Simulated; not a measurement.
# C₂H₆FNSi: one molecule under many settings, part 2 of 2

Gaussian basis; the settings change from run to run. The steps go on from the part before.

## 7. B97/6-31++G**

Options: density fitting with cc-pVTZ-jkfit, relativity set to scalar, high accuracy.

File in.yaml:

```yaml
crystal:
  periodic: [false, false, false]
  atoms:
    - {symbol: N, position_ang: [-1.559652, 1.554580, -0.236054]}
    - {symbol: C, position_ang: [-0.896034, 0.357912, -0.185786]}
    - {symbol: C, position_ang: [0.404035, 0.205509, 0.094189]}
    - {symbol: F, position_ang: [1.097645, 1.342835, 0.419625]}
    - {symbol: Si, position_ang: [1.349770, -1.383201, 0.074041]}
    - {symbol: H, position_ang: [-1.089589, 2.338018, 0.187139]}
    - {symbol: H, position_ang: [-2.552373, 1.533855, -0.084389]}
    - {symbol: H, position_ang: [-1.469943, -0.523361, -0.445890]}
    - {symbol: H, position_ang: [0.378179, -2.450415, -0.282107]}
    - {symbol: H, position_ang: [2.452966, -1.358262, -0.923526]}
    - {symbol: H, position_ang: [1.950397, -1.674471, 1.403359]}
basis:
  gaussian: {orbitals: "6-31++G**", fitting: {mean_field: cc-pVTZ-jkfit}}
hamiltonian: {xc: {name: B97}, pseudopotentials: {relativity: scalar}}
accuracy: high
output: {forces: true}
```

Started as:

```console
dft run in.yaml --threads 4 --pin off --events-out ev --progress --plain --max-ram 10444MiB
```

Log (excerpt; [...] marks lines left out):

```text
Functional definition: B97
  name "B97"
  cite "Becke, J. Chem. Phys. 107, 8554 (1997) doi:10.1063/1.475007"
[...]
      + integral(e_c_pw_opposite_spin*poly(b97_u_opposite, cos0, cos1, cos2))
617 factors; integrals over basis functions are off by at most 1.6e-1 eV
[...]
mean field -14270.76728174 eV, -524.4410245304 hartree, gradient 5.9e-8 eV, S^2 0.000000; 0 other end points of the search recorded, 0 dependent functions left out
[...]
reference -14270.76728623 eV, -524.4410246953 hartree; 24, 24 occupied and 111, 111 virtual orbitals, 617 factors
Total energy: -14270.76728623 eV, -524.4410246953 hartree
Relativity: scalar
Atom 0 at    -1.559652     1.554580    -0.236054 Å, force    -0.201907     0.325469    -0.139256 eV/Å
Atom 1 at    -0.896034     0.357912    -0.185786 Å, force    -0.374390    -0.293070    -0.099888 eV/Å
Atom 2 at     0.404035     0.205509     0.094189 Å, force     0.236286    -0.457955    -0.009501 eV/Å
Atom 3 at     1.097645     1.342835     0.419625 Å, force     0.361645     0.541675     0.162508 eV/Å
Atom 4 at     1.349770    -1.383201     0.074041 Å, force     0.227307    -0.219070     0.016466 eV/Å
Atom 5 at    -1.089589     2.338018     0.187139 Å, force     0.059310     0.187170     0.080084 eV/Å
Atom 6 at    -2.552373     1.533855    -0.084389 Å, force    -0.220782     0.034628     0.033456 eV/Å
Atom 7 at    -1.469943    -0.523361    -0.445890 Å, force    -0.096620    -0.073750    -0.039941 eV/Å
Atom 8 at     0.378179    -2.450415    -0.282107 Å, force    -0.005569    -0.015621    -0.002871 eV/Å
Atom 9 at     2.452966    -1.358262    -0.923526 Å, force     0.009949    -0.013706    -0.012762 eV/Å
Atom 10 at     1.950397    -1.674471     1.403359 Å, force     0.004773    -0.015771     0.011703 eV/Å
Dipole moment:    -0.545474     0.008998     0.060955 e Å
```

It took 10 s on 4 threads of Arm Neoverse V2, shared host.

Largest force 0.671 eV/Å, dipole 2.64 D.

## 8. BLYP/def2-mTZVP

This run has charge +1, multiplicity 2, restricted open-shell orbitals, atoms shaken by 0.03 Å, high accuracy, the search for lower states set to light.

File in.yaml:

```yaml
crystal:
  periodic: [false, false, false]
  atoms:
    - {symbol: N, position_ang: [-1.565815, 1.566816, -0.207575]}
    - {symbol: C, position_ang: [-0.879541, 0.355234, -0.178515]}
    - {symbol: C, position_ang: [0.436379, 0.199214, 0.101258]}
    - {symbol: F, position_ang: [1.068726, 1.361918, 0.408452]}
    - {symbol: Si, position_ang: [1.314876, -1.387570, -0.008381]}
    - {symbol: H, position_ang: [-1.121375, 2.345416, 0.199768]}
    - {symbol: H, position_ang: [-2.564980, 1.548827, -0.103622]}
    - {symbol: H, position_ang: [-1.466108, -0.578618, -0.421851]}
    - {symbol: H, position_ang: [0.391955, -2.442928, -0.366374]}
    - {symbol: H, position_ang: [2.457773, -1.329165, -0.929550]}
    - {symbol: H, position_ang: [1.950656, -1.687810, 1.412816]}
basis:
  gaussian: {orbitals: def2-mTZVP}
total_charge: 1
magnetization: {spin_polarized: false, initial_magnetization: 1}
hamiltonian: {xc: {name: BLYP}}
accuracy: high
scf: {lower_state_search: light}
output: {forces: true}
```

Same command.

Log (excerpt; [...] marks lines left out):

```text
Functional definition: BLYP
  name "BLYP"
  cite "Becke, Phys. Rev. A 38, 3098 (1988) doi:10.1103/PhysRevA.38.3098"
  cite "Lee, Yang & Parr, Phys. Rev. B 37, 785 (1988) doi:10.1103/PhysRevB.37.785"
[...]
2437 factors; integrals over basis functions are off by at most 1.4e-8 eV
[...]
mean field -14247.69359431 eV, -523.5930821574 hartree, gradient 5.1e-8 eV, S^2 0.750000; 2 other end points of the search recorded, 0 dependent functions left out
[...]
reference -14247.69365808 eV, -523.5930845007 hartree; 24, 23 occupied and 92, 93 virtual orbitals, 2437 factors
Total energy: -14247.69365808 eV, -523.5930845007 hartree
Atom 0 at    -1.565815     1.566816    -0.207575 Å, force     1.128153    -3.440269     0.139966 eV/Å
Atom 1 at    -0.879541     0.355234    -0.178515 Å, force    -4.064067     0.652571    -0.835924 eV/Å
Atom 2 at     0.436379     0.199214     0.101258 Å, force     1.019478     1.875016     0.190764 eV/Å
Atom 3 at     1.068726     1.361918     0.408452 Å, force     0.275508    -0.361552     0.044359 eV/Å
Atom 4 at     1.314876    -1.387570    -0.008381 Å, force     2.308365    -1.882253     1.658939 eV/Å
Atom 5 at    -1.121375     2.345416     0.199768 Å, force     0.900609     1.657879     0.479830 eV/Å
Atom 6 at    -2.564980     1.548827    -0.103622 Å, force    -0.873676    -0.023460    -0.326140 eV/Å
Atom 7 at    -1.466108    -0.578618    -0.421851 Å, force     0.379974     1.140665     0.179662 eV/Å
Atom 8 at     0.391955    -2.442928    -0.366374 Å, force    -0.644883    -0.265943    -0.194880 eV/Å
Atom 9 at     2.457773    -1.329165    -0.929550 Å, force     0.176606     0.286080    -0.326882 eV/Å
Atom 10 at     1.950656    -1.687810     1.412816 Å, force    -0.606066     0.361265    -1.009696 eV/Å
Dipole moment:    -0.907124     0.176401    -0.045308 e Å
```

Wall time 6.5 s (4 threads of Arm Neoverse V2, shared host).

Largest force 4.200 eV/Å.

## 9. RPA/aug-cc-pVTZ

Options: multiplicity 3, high accuracy.

File in.yaml:

```yaml
crystal:
  periodic: [false, false, false]
  atoms:
    - {symbol: N, position_ang: [-1.559652, 1.554580, -0.236054]}
    - {symbol: C, position_ang: [-0.896034, 0.357912, -0.185786]}
    - {symbol: C, position_ang: [0.404035, 0.205509, 0.094189]}
    - {symbol: F, position_ang: [1.097645, 1.342835, 0.419625]}
    - {symbol: Si, position_ang: [1.349770, -1.383201, 0.074041]}
    - {symbol: H, position_ang: [-1.089589, 2.338018, 0.187139]}
    - {symbol: H, position_ang: [-2.552373, 1.533855, -0.084389]}
    - {symbol: H, position_ang: [-1.469943, -0.523361, -0.445890]}
    - {symbol: H, position_ang: [0.378179, -2.450415, -0.282107]}
    - {symbol: H, position_ang: [2.452966, -1.358262, -0.923526]}
    - {symbol: H, position_ang: [1.950397, -1.674471, 1.403359]}
basis:
  gaussian: {orbitals: aug-cc-pVTZ}
magnetization: {spin_polarized: true, initial_magnetization: 2}
hamiltonian: {xc: {name: HF}}
correlation: {method: rpa}
accuracy: high
```

The command is unchanged.

Log:

```text
Functional definition: HF
  name "HF"
  cite "Fock, Z. Phys. 61, 126 (1930) doi:10.1007/BF01340294"
  parent pbe
  exchange = exact_x
  correlation = 0
5748 factors; integrals over basis functions are off by at most 3.6e-9 eV
mean field evaluation 1: about -14200.1587 eV, gradient 2.5e1 eV
mean field evaluation 2: about -14200.1650 eV, gradient 2.5e1 eV
mean field evaluation 4: about -14204.1058 eV, gradient 3.7e0 eV
mean field evaluation 8: about -14204.3208 eV, gradient 2.6e-1 eV
mean field evaluation 16: about -14203.0884 eV, gradient 2.3e0 eV
mean field -14204.32370824 eV, -521.9992682414 hartree, gradient 5.4e-8 eV, S^2 2.026880; 1 other end points of the search recorded, 0 dependent functions left out
9 core orbitals not correlated: weight in the atoms' cores, before any rotation towards them, 1.000 or more for the frozen orbitals, at most 0.000 for the correlated occupied ones
reference -14204.32370824 eV, -521.9992682414 hartree; 16, 14 occupied and 347, 349 virtual orbitals, 5748 factors
Total energy: -14233.99005778 eV, -523.0894864782 hartree
```

Wall time 1.8 min (4 threads of Arm Neoverse V2, shared host); peak memory 5.1 GiB.

⟨S²⟩ 2.027.

## 10. RPBE/def2-SVP

Set apart from the defaults: D4 dispersion, the search for lower states set to light.

in.yaml: that of step 9 with these lines changed.

```diff
@@ -15,6 +15,4 @@
 basis:
-  gaussian: {orbitals: aug-cc-pVTZ}
-magnetization: {spin_polarized: true, initial_magnetization: 2}
-hamiltonian: {xc: {name: HF}}
-correlation: {method: rpa}
-accuracy: high
+  gaussian: {orbitals: def2-SVP}
+hamiltonian: {xc: {name: RPBE}, dispersion: d4}
+scf: {lower_state_search: light}
```

Launched as before.

Log:

```text
Functional definition: RPBE
  name "RPBE"
  cite "Hammer, Hansen & Nørskov, Phys. Rev. B 59, 7413 (1999) doi:10.1103/PhysRevB.59.7413"
  cite "Perdew, Burke & Ernzerhof, Phys. Rev. Lett. 77, 3865 (1996) doi:10.1103/PhysRevLett.77.3865"
  parameter kappa = 0.804
  parameter beta = 0.06672455060314922
  exchange = rpbe_x(kappa = kappa, mu = beta*pi^2/3)
  correlation = pbe_c(beta = beta)
1180 factors; their error is unknown
mean field evaluation 1: about -14239.9751 eV, gradient 5.6e1 eV
mean field evaluation 2: about -14225.5769 eV, gradient 9.1e1 eV
mean field evaluation 4: about -14246.9261 eV, gradient 1.1e1 eV
mean field evaluation 8: about -14247.2664 eV, gradient 1.8e-1 eV
mean field evaluation 16: about -14247.1818 eV, gradient 3.2e-4 eV
mean field -14247.18175313 eV, -523.5742723409 hartree, gradient 3.5e-5 eV, S^2 0.000000; 0 other end points of the search recorded, 0 dependent functions left out
reference -14247.18178885 eV, -523.5742736535 hartree; 24, 24 occupied and 80, 80 virtual orbitals, 1180 factors
Total energy: -14247.97143794 eV, -523.6032927224 hartree
```

It took 0.7 s on 4 threads of Arm Neoverse V2, shared host.

## 11. The runs in one table

```csv
level,charge,multiplicity,geometry,functions,energy (eV),time
PBE-QIDH/pcseg-2,0,3,shaken,238,-14240.382,22 s
SVWN5/6-31G*,1,2,relaxed,91,-14165.601,0.65 s
PBE-QIDH/pcseg-2,0,1,relaxed,238,-14244.459,11 s
B2PLYP/cc-pVTZ,0,3,"relaxed, point charge",238,-14246.260,7.5 s
B2GP-PLYP/STO-3G,1,2,shaken,35,-14056.477,0.7 s
B97/6-31++G**,0,1,relaxed,135,-14270.767,10 s
BLYP/def2-mTZVP,1,2,shaken,116,-14247.694,6.5 s
RPA/aug-cc-pVTZ,0,3,relaxed,372,-14233.990,1.8 min
RPBE/def2-SVP,0,1,relaxed,104,-14247.971,0.7 s
```

## 12. What came out

The summary covers parts 1 to 2.

| quantity | value |
| --- | --- |
| runs | 9 |
| quickest | SVWN5/6-31G*, 0.65 s |
| slowest | RPA/aug-cc-pVTZ, 1.8 min |
| spread of total energies, same state and geometry | 26.3 eV |
| dipole, same state and geometry | 2.58 to 2.64 D |

RPA/aug-cc-pVTZ took 163 times as long as SVWN5/6-31G*. The jobs differ in tasks and options as well as level. The totals spread over 26 eV; they can't be compared across methods or bases. Some of these runs are scalar-relativistic and others not, which shifts the totals of all-electron atoms past neon by several eV an atom and more; core potentials, where a basis has them, take the core out of the total altogether. At the PBE0-D4/def2-TZVP geometry and in the same state, the sound runs without point charges leave forces up to 0.67 eV/Å (B97/6-31++G**).
